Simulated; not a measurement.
# Cl3H2NSn: one molecule under many settings, part 2 of 2

Gaussian basis; the settings change from run to run. Earlier steps stand in the parts before.

**6. B97M-V/def2-TZVPP**

The input, in.yaml:

```yaml
crystal:
  periodic: [false, false, false]
  atoms:
    - {symbol: N, position_ang: [-0.485898, 0.871692, 0.936351]}
    - {symbol: Sn, position_ang: [0.372874, -0.328605, -0.405265]}
    - {symbol: Cl, position_ang: [2.079662, -1.460175, 0.630446]}
    - {symbol: Cl, position_ang: [-1.009780, -1.913285, -1.362865]}
    - {symbol: Cl, position_ang: [1.193161, 0.971588, -2.109158]}
    - {symbol: H, position_ang: [-1.231513, 1.428414, 0.535171]}
    - {symbol: H, position_ang: [-0.857206, 0.362269, 1.729720]}
basis:
  gaussian: {orbitals: def2-TZVPP}
hamiltonian: {xc: {name: B97M-V}}
output: {forces: true}
```

Command:

```
$ dft run in.yaml --threads 2 --pin off --events-out ev --progress --plain --max-ram 32768MiB --backend cpu
```

The program printed:

```text
Functional definition: B97M-V
  name "B97M-V"
  cite "Mardirossian & Head-Gordon, J. Chem. Phys. 142, 074111 (2015) doi:10.1063/1.4907719"
  cite "Becke, J. Chem. Phys. 107, 8554 (1997) doi:10.1063/1.475007"
  cite "Vydrov & Van Voorhis, J. Chem. Phys. 133, 244103 (2010) doi:10.1063/1.3521275"
  # Of w^i u^j: cxij and so on, Table III.
  parameter cx00 = 1.000
  parameter cx01 = 1.308
  parameter cx02 = 1.901
  parameter cx10 = 0.416
  parameter cx11 = 3.070
  parameter css00 = 1.000
  parameter css02 = -1.855
  parameter css10 = -5.668
  parameter css32 = -20.497
  parameter css42 = -20.364
  parameter cos00 = 1.000
  parameter cos01 = 1.573
  parameter cos03 = -6.298
  parameter cos10 = 2.535
  parameter cos32 = -6.427
  parameter b = 6.0
  parameter c = 0.01
  gx(w, u) = cx00 + cx01*u + cx02*u^2 + (cx10 + cx11*u)*w
  gss(w, u) = css00 + css02*u^2 + css10*w + (css32*w^3 + css42*w^4)*u^2
  gos(w, u) = cos00 + cos01*u + cos03*u^3 + cos10*w + cos32*w^3*u^2
  exchange = spin_sum(e_x_unif_s*gx(b97_w, b97_u_x))
  correlation = spin_sum(e_c_pw_mod_same_spin*gss(b97_w, b97_u_same))
      + integral(e_c_pw_mod_opposite_spin*gos(b97_w_opposite, b97_u_opposite)) + vv10(b, c)
1543 factors; their error is unknown
mean field evaluation 1: about -44909.1314 eV, gradient 6.7e1 eV
mean field evaluation 2: about -44864.6271 eV, gradient 1.3e2 eV
mean field evaluation 4: about -44918.0343 eV, gradient 1.1e1 eV
mean field evaluation 8: about -44918.2688 eV, gradient 1.1e-1 eV
mean field evaluation 16: about -44918.2462 eV, gradient 3.1e-3 eV
mean field -44918.24616829 eV, -1650.7151000038 hartree, gradient 3.0e-5 eV, S^2 0.000000; 0 other end points of the search recorded, 0 dependent functions left out
the calculation of the forces begins
reference -44918.24623344 eV, -1650.7151023981 hartree; 41, 41 occupied and 194, 194 virtual orbitals, 1543 factors
Total energy: -44918.24623344 eV, -1650.7151023981 hartree
Atom 0 at    -0.485898     0.871692     0.936351 Å, force    -0.118825     0.154985     0.175729 eV/Å
Atom 1 at     0.372874    -0.328605    -0.405265 Å, force    -0.017891    -0.056544    -0.045569 eV/Å
Atom 2 at     2.079662    -1.460175     0.630446 Å, force     0.065916    -0.032077     0.051523 eV/Å
Atom 3 at    -1.009780    -1.913285    -1.362865 Å, force    -0.061490    -0.080965    -0.051461 eV/Å
Atom 4 at     1.193161     0.971588    -2.109158 Å, force     0.031639     0.062977    -0.055366 eV/Å
Atom 5 at    -1.231513     1.428414     0.535171 Å, force     0.097773    -0.159964     0.114679 eV/Å
Atom 6 at    -0.857206     0.362269     1.729720 Å, force     0.002878     0.111588    -0.189535 eV/Å
Dipole moment:    -0.394830     0.194003     0.297503 e Å
```

Wall time 21 s (2 threads, shared host).

Largest force 0.263 eV/Å, dipole 2.55 D.

**7. r2SCANh/def2-mTZVP**

This run has multiplicity 3, restricted open-shell orbitals, a grid of angular degree 11.

Edit in.yaml of step 6 so:

```diff
@@ -11,4 +11,5 @@
 basis:
-  gaussian: {orbitals: def2-TZVPP}
-hamiltonian: {xc: {name: B97M-V}}
+  gaussian: {orbitals: def2-mTZVP, final_grid: {core_spheres: 5, valence_spheres: 4, degree: 11}}
+magnetization: {spin_polarized: false, initial_magnetization: 2}
+hamiltonian: {xc: {name: r2SCANh}}
 output: {forces: true}
```

The command is unchanged.

The program printed:

```text
Functional definition: r2SCANh
  name "r2SCANh"
  cite "Bursch, Neugebauer, Ehlert & Grimme, J. Chem. Phys. 156, 134105 (2022) doi:10.1063/5.0086040"
  cite "Furness, Kaplan, Ning, Perdew & Sun, J. Phys. Chem. Lett. 11, 8208 (2020) doi:10.1021/acs.jpclett.0c02405"
  cite "Furness, Kaplan, Ning, Perdew & Sun, J. Phys. Chem. Lett. 11, 9248 (2020) doi:10.1021/acs.jpclett.0c03077"
  parent r2scan
  parameter a = 0.1
  parameter k0 = 0.174
  parameter k1 = 0.065
  parameter a1 = 4.9479
  exchange = (1 - a)*r2scan_x(k0 = k0, k1 = k1, a1 = a1) + a*exact_x
  correlation = r2scan_c
1212 factors; integrals over basis functions are off by at most 1.1e-3 eV
mean field evaluation 1: about -44911.1909 eV, gradient 6.6e1 eV
mean field evaluation 2: about -44911.2725 eV, gradient 6.6e1 eV
mean field evaluation 4: about -44916.2939 eV, gradient 3.4e1 eV
mean field evaluation 8: about -44918.6691 eV, gradient 2.2e1 eV
mean field evaluation 16: about -44921.0994 eV, gradient 7.7e-1 eV
mean field evaluation 32: about -44916.6319 eV, gradient 3.2e1 eV
mean field evaluation 64: about -44919.9541 eV, gradient 7.2e0 eV
mean field evaluation 96: about -44920.7317 eV, gradient 1.4e0 eV
mean field -44921.10394776 eV, -1650.8201214623 hartree, gradient 1.8e-5 eV, S^2 2.000000; 12 other end points of the search recorded, 0 dependent functions left out
the calculation of the forces begins
reference -44921.10395949 eV, -1650.8201218933 hartree; 42, 40 occupied and 85, 87 virtual orbitals, 1212 factors
Total energy: -44921.10395949 eV, -1650.8201218933 hartree
Atom 0 at    -0.485898     0.871692     0.936351 Å, force    -2.277771     2.029406     2.518001 eV/Å
Atom 1 at     0.372874    -0.328605    -0.405265 Å, force     2.241569    -1.496446    -2.075302 eV/Å
Atom 2 at     2.079662    -1.460175     0.630446 Å, force     1.537073    -0.916643     0.980968 eV/Å
Atom 3 at    -1.009780    -1.913285    -1.362865 Å, force    -1.832323    -1.883454    -1.042178 eV/Å
Atom 4 at     1.193161     0.971588    -2.109158 Å, force     0.770456     1.255946    -1.425046 eV/Å
Atom 5 at    -1.231513     1.428414     0.535171 Å, force    -0.331546     0.822684     0.169848 eV/Å
Atom 6 at    -0.857206     0.362269     1.729720 Å, force    -0.107458     0.188507     0.873708 eV/Å
Dipole moment:    -0.818860     0.632833     0.822217 e Å
```

It took 55 s on 2 threads, shared host; peak memory 0.59 GiB.

Largest force 3.956 eV/Å, dipole 6.35 D.

**8. SPW92/def2-TZVPD**

Set apart from the defaults: high accuracy.

Edit in.yaml of step 7 so:

```diff
@@ -11,5 +11,5 @@
 basis:
-  gaussian: {orbitals: def2-mTZVP, final_grid: {core_spheres: 5, valence_spheres: 4, degree: 11}}
-magnetization: {spin_polarized: false, initial_magnetization: 2}
-hamiltonian: {xc: {name: r2SCANh}}
+  gaussian: {orbitals: def2-TZVPD}
+hamiltonian: {xc: {name: SPW92}}
+accuracy: high
 output: {forces: true}
```

The command is unchanged.

The program printed:

```text
Functional definition: SPW92
  name "SPW92"
  cite "Dirac, Proc. Camb. Phil. Soc. 26, 376 (1930) doi:10.1017/S0305004100016108"
  cite "Slater, Phys. Rev. 81, 385 (1951) doi:10.1103/PhysRev.81.385"
  cite "Perdew & Wang, Phys. Rev. B 45, 13244 (1992) doi:10.1103/PhysRevB.45.13244"
  exchange = slater_x
  correlation = pw_c
4033 factors; integrals over basis functions are off by at most 4.9e-9 eV
mean field evaluation 1: about -44773.7886 eV, gradient 7.8e1 eV
mean field evaluation 2: about -44698.2733 eV, gradient 1.5e2 eV
mean field evaluation 4: about -44784.6114 eV, gradient 1.8e1 eV
mean field evaluation 8: about -44785.2869 eV, gradient 7.5e-1 eV
mean field evaluation 16: about -44785.2922 eV, gradient 6.8e-4 eV
mean field -44785.29220728 eV, -1645.8291320562 hartree, gradient 5.0e-8 eV, S^2 0.000000; 0 other end points of the search recorded, 0 dependent functions left out
the calculation of the forces begins
reference -44785.29221323 eV, -1645.8291322747 hartree; 41, 41 occupied and 208, 208 virtual orbitals, 4033 factors
Total energy: -44785.29221323 eV, -1645.8291322747 hartree
Atom 0 at    -0.485898     0.871692     0.936351 Å, force     0.576263    -0.036152    -0.212852 eV/Å
Atom 1 at     0.372874    -0.328605    -0.405265 Å, force    -0.021853     0.020044     0.024021 eV/Å
Atom 2 at     2.079662    -1.460175     0.630446 Å, force    -0.066758     0.047150    -0.033530 eV/Å
Atom 3 at    -1.009780    -1.913285    -1.362865 Å, force     0.038863     0.025703     0.010579 eV/Å
Atom 4 at     1.193161     0.971588    -2.109158 Å, force    -0.033372    -0.043731     0.069129 eV/Å
Atom 5 at    -1.231513     1.428414     0.535171 Å, force    -0.348040     0.282193    -0.252100 eV/Å
Atom 6 at    -0.857206     0.362269     1.729720 Å, force    -0.145102    -0.295206     0.394753 eV/Å
Dipole moment:    -0.385220     0.191763     0.292403 e Å
```

Wall time 37 s (2 threads, shared host); peak memory 1.6 GiB.

Largest force 0.615 eV/Å, dipole 2.50 D.

**9. r2SCAN0/def2-TZVPD**

Options: charge +1, multiplicity 2, atoms shaken by 0.08 Å, a point charge of 0.50 e beside it, the search for lower states set to light.

The input, in.yaml:

```yaml
crystal:
  periodic: [false, false, false]
  atoms:
    - {symbol: N, position_ang: [-0.432006, 0.905694, 0.818073]}
    - {symbol: Sn, position_ang: [0.402932, -0.420501, -0.301214]}
    - {symbol: Cl, position_ang: [2.163165, -1.421694, 0.793296]}
    - {symbol: Cl, position_ang: [-1.081117, -1.863315, -1.363277]}
    - {symbol: Cl, position_ang: [1.209552, 0.955011, -1.959107]}
    - {symbol: H, position_ang: [-1.276218, 1.512787, 0.641262]}
    - {symbol: H, position_ang: [-0.932787, 0.363338, 1.770322]}
basis:
  gaussian: {orbitals: def2-TZVPD, point_charges: [{charge: 0.50, position_ang: [5.768, -0.016, -0.321]}]}
total_charge: 1
magnetization: {spin_polarized: true, initial_magnetization: 1}
hamiltonian: {xc: {name: r2SCAN0}}
scf: {lower_state_search: light}
output: {forces: true}
```

The command is unchanged.

The program printed:

```text
Functional definition: r2SCAN0
  name "r2SCAN0"
  cite "Bursch, Neugebauer, Ehlert & Grimme, J. Chem. Phys. 156, 134105 (2022) doi:10.1063/5.0086040"
  cite "Furness, Kaplan, Ning, Perdew & Sun, J. Phys. Chem. Lett. 11, 8208 (2020) doi:10.1021/acs.jpclett.0c02405"
  cite "Furness, Kaplan, Ning, Perdew & Sun, J. Phys. Chem. Lett. 11, 9248 (2020) doi:10.1021/acs.jpclett.0c03077"
  parent r2scan
  parameter a = 0.25
  parameter k0 = 0.174
  parameter k1 = 0.065
  parameter a1 = 4.9479
  exchange = (1 - a)*r2scan_x(k0 = k0, k1 = k1, a1 = a1) + a*exact_x
  correlation = r2scan_c
1693 factors; their error is unknown
mean field evaluation 1: about -44900.6506 eV, gradient 5.3e1 eV
mean field evaluation 2: about -44849.1140 eV, gradient 9.9e1 eV
mean field evaluation 4: about -44910.1991 eV, gradient 2.3e1 eV
mean field evaluation 8: about -44913.1791 eV, gradient 7.4e-1 eV
mean field evaluation 16: about -44913.3330 eV, gradient 6.8e-3 eV
mean field -44913.33301459 eV, -1650.5345449356 hartree, gradient 7.7e-5 eV, S^2 0.764220; 0 other end points of the search recorded, 0 dependent functions left out
the calculation of the forces begins
reference -44913.33304051 eV, -1650.5345458883 hartree; 41, 40 occupied and 208, 209 virtual orbitals, 1693 factors
Total energy: -44913.33304051 eV, -1650.5345458883 hartree
Atom 0 at    -0.432006     0.905694     0.818073 Å, force    -6.196109     0.095645     5.996127 eV/Å
Atom 1 at     0.402932    -0.420501    -0.301214 Å, force     2.960730    -2.903382    -4.066692 eV/Å
Atom 2 at     2.163165    -1.421694     0.793296 Å, force    -0.841296     0.337821    -0.139739 eV/Å
Atom 3 at    -1.081117    -1.863315    -1.363277 Å, force     0.418651     0.742956     0.932010 eV/Å
Atom 4 at     1.209552     0.955011    -1.959107 Å, force    -0.183464    -0.333200     0.478221 eV/Å
Atom 5 at    -1.276218     1.512787     0.641262 Å, force     1.445649     0.135201    -0.490618 eV/Å
Atom 6 at    -0.932787     0.363338     1.770322 Å, force     2.257205     1.918445    -2.686355 eV/Å
Dipole moment:    -1.233375     0.638293     1.024925 e Å
```

Run time: 46 s. Hardware: 2 threads, shared host; peak memory 1.3 GiB.

Largest force 8.623 eV/Å, ⟨S²⟩ 0.764.

**10. All runs side by side**

```
             level  charge  multiplicity               geometry  functions  energy (eV)     time
     PBE/def2-TZVP       1             2                relaxed        204   -44900.629  2.7 min
 PBE-QIDH/def2-SVP       0             1  relaxed, point charge        104   -44882.681     15 s
B3LYP/x2c-TZVPPall       0             1                relaxed        245  -207291.719     12 s
  B3LYP5/def2-SVPD       1             2                 scaled        149   -44896.549     80 s
 B97M-V/def2-TZVPP       0             1                relaxed        235   -44918.246     21 s
r2SCANh/def2-mTZVP       0             3                relaxed        127   -44921.104     55 s
  SPW92/def2-TZVPD       0             1                relaxed        249   -44785.292     37 s
r2SCAN0/def2-TZVPD       1             2   shaken, point charge        249   -44913.333     46 s
```

**11. Summary of results**

The summary covers parts 1 to 2.

```
                                         quantity                     value
                                             runs                         8
                                         quickest  B3LYP/x2c-TZVPPall, 12 s
                                          slowest    PBE/def2-TZVP, 2.7 min
spread of total energies, same state and geometry               162506.4 eV
                  dipole, same state and geometry            2.50 to 2.55 D
```

**Reading.** PBE/def2-TZVP took 14 times as long as B3LYP/x2c-TZVPPall. The jobs differ in tasks and options as well as level. The totals spread over 162506 eV; they can't be compared across methods or bases. Some of these runs are scalar-relativistic and others not, which shifts the totals of all-electron atoms past neon by eV; core potentials, where a basis has them, take the core out of the total altogether. At the PBE0-D4/def2-TZVP geometry and in the same state, runs without warnings or point charges leave forces up to 0.62 eV/Å (SPW92/def2-TZVPD).
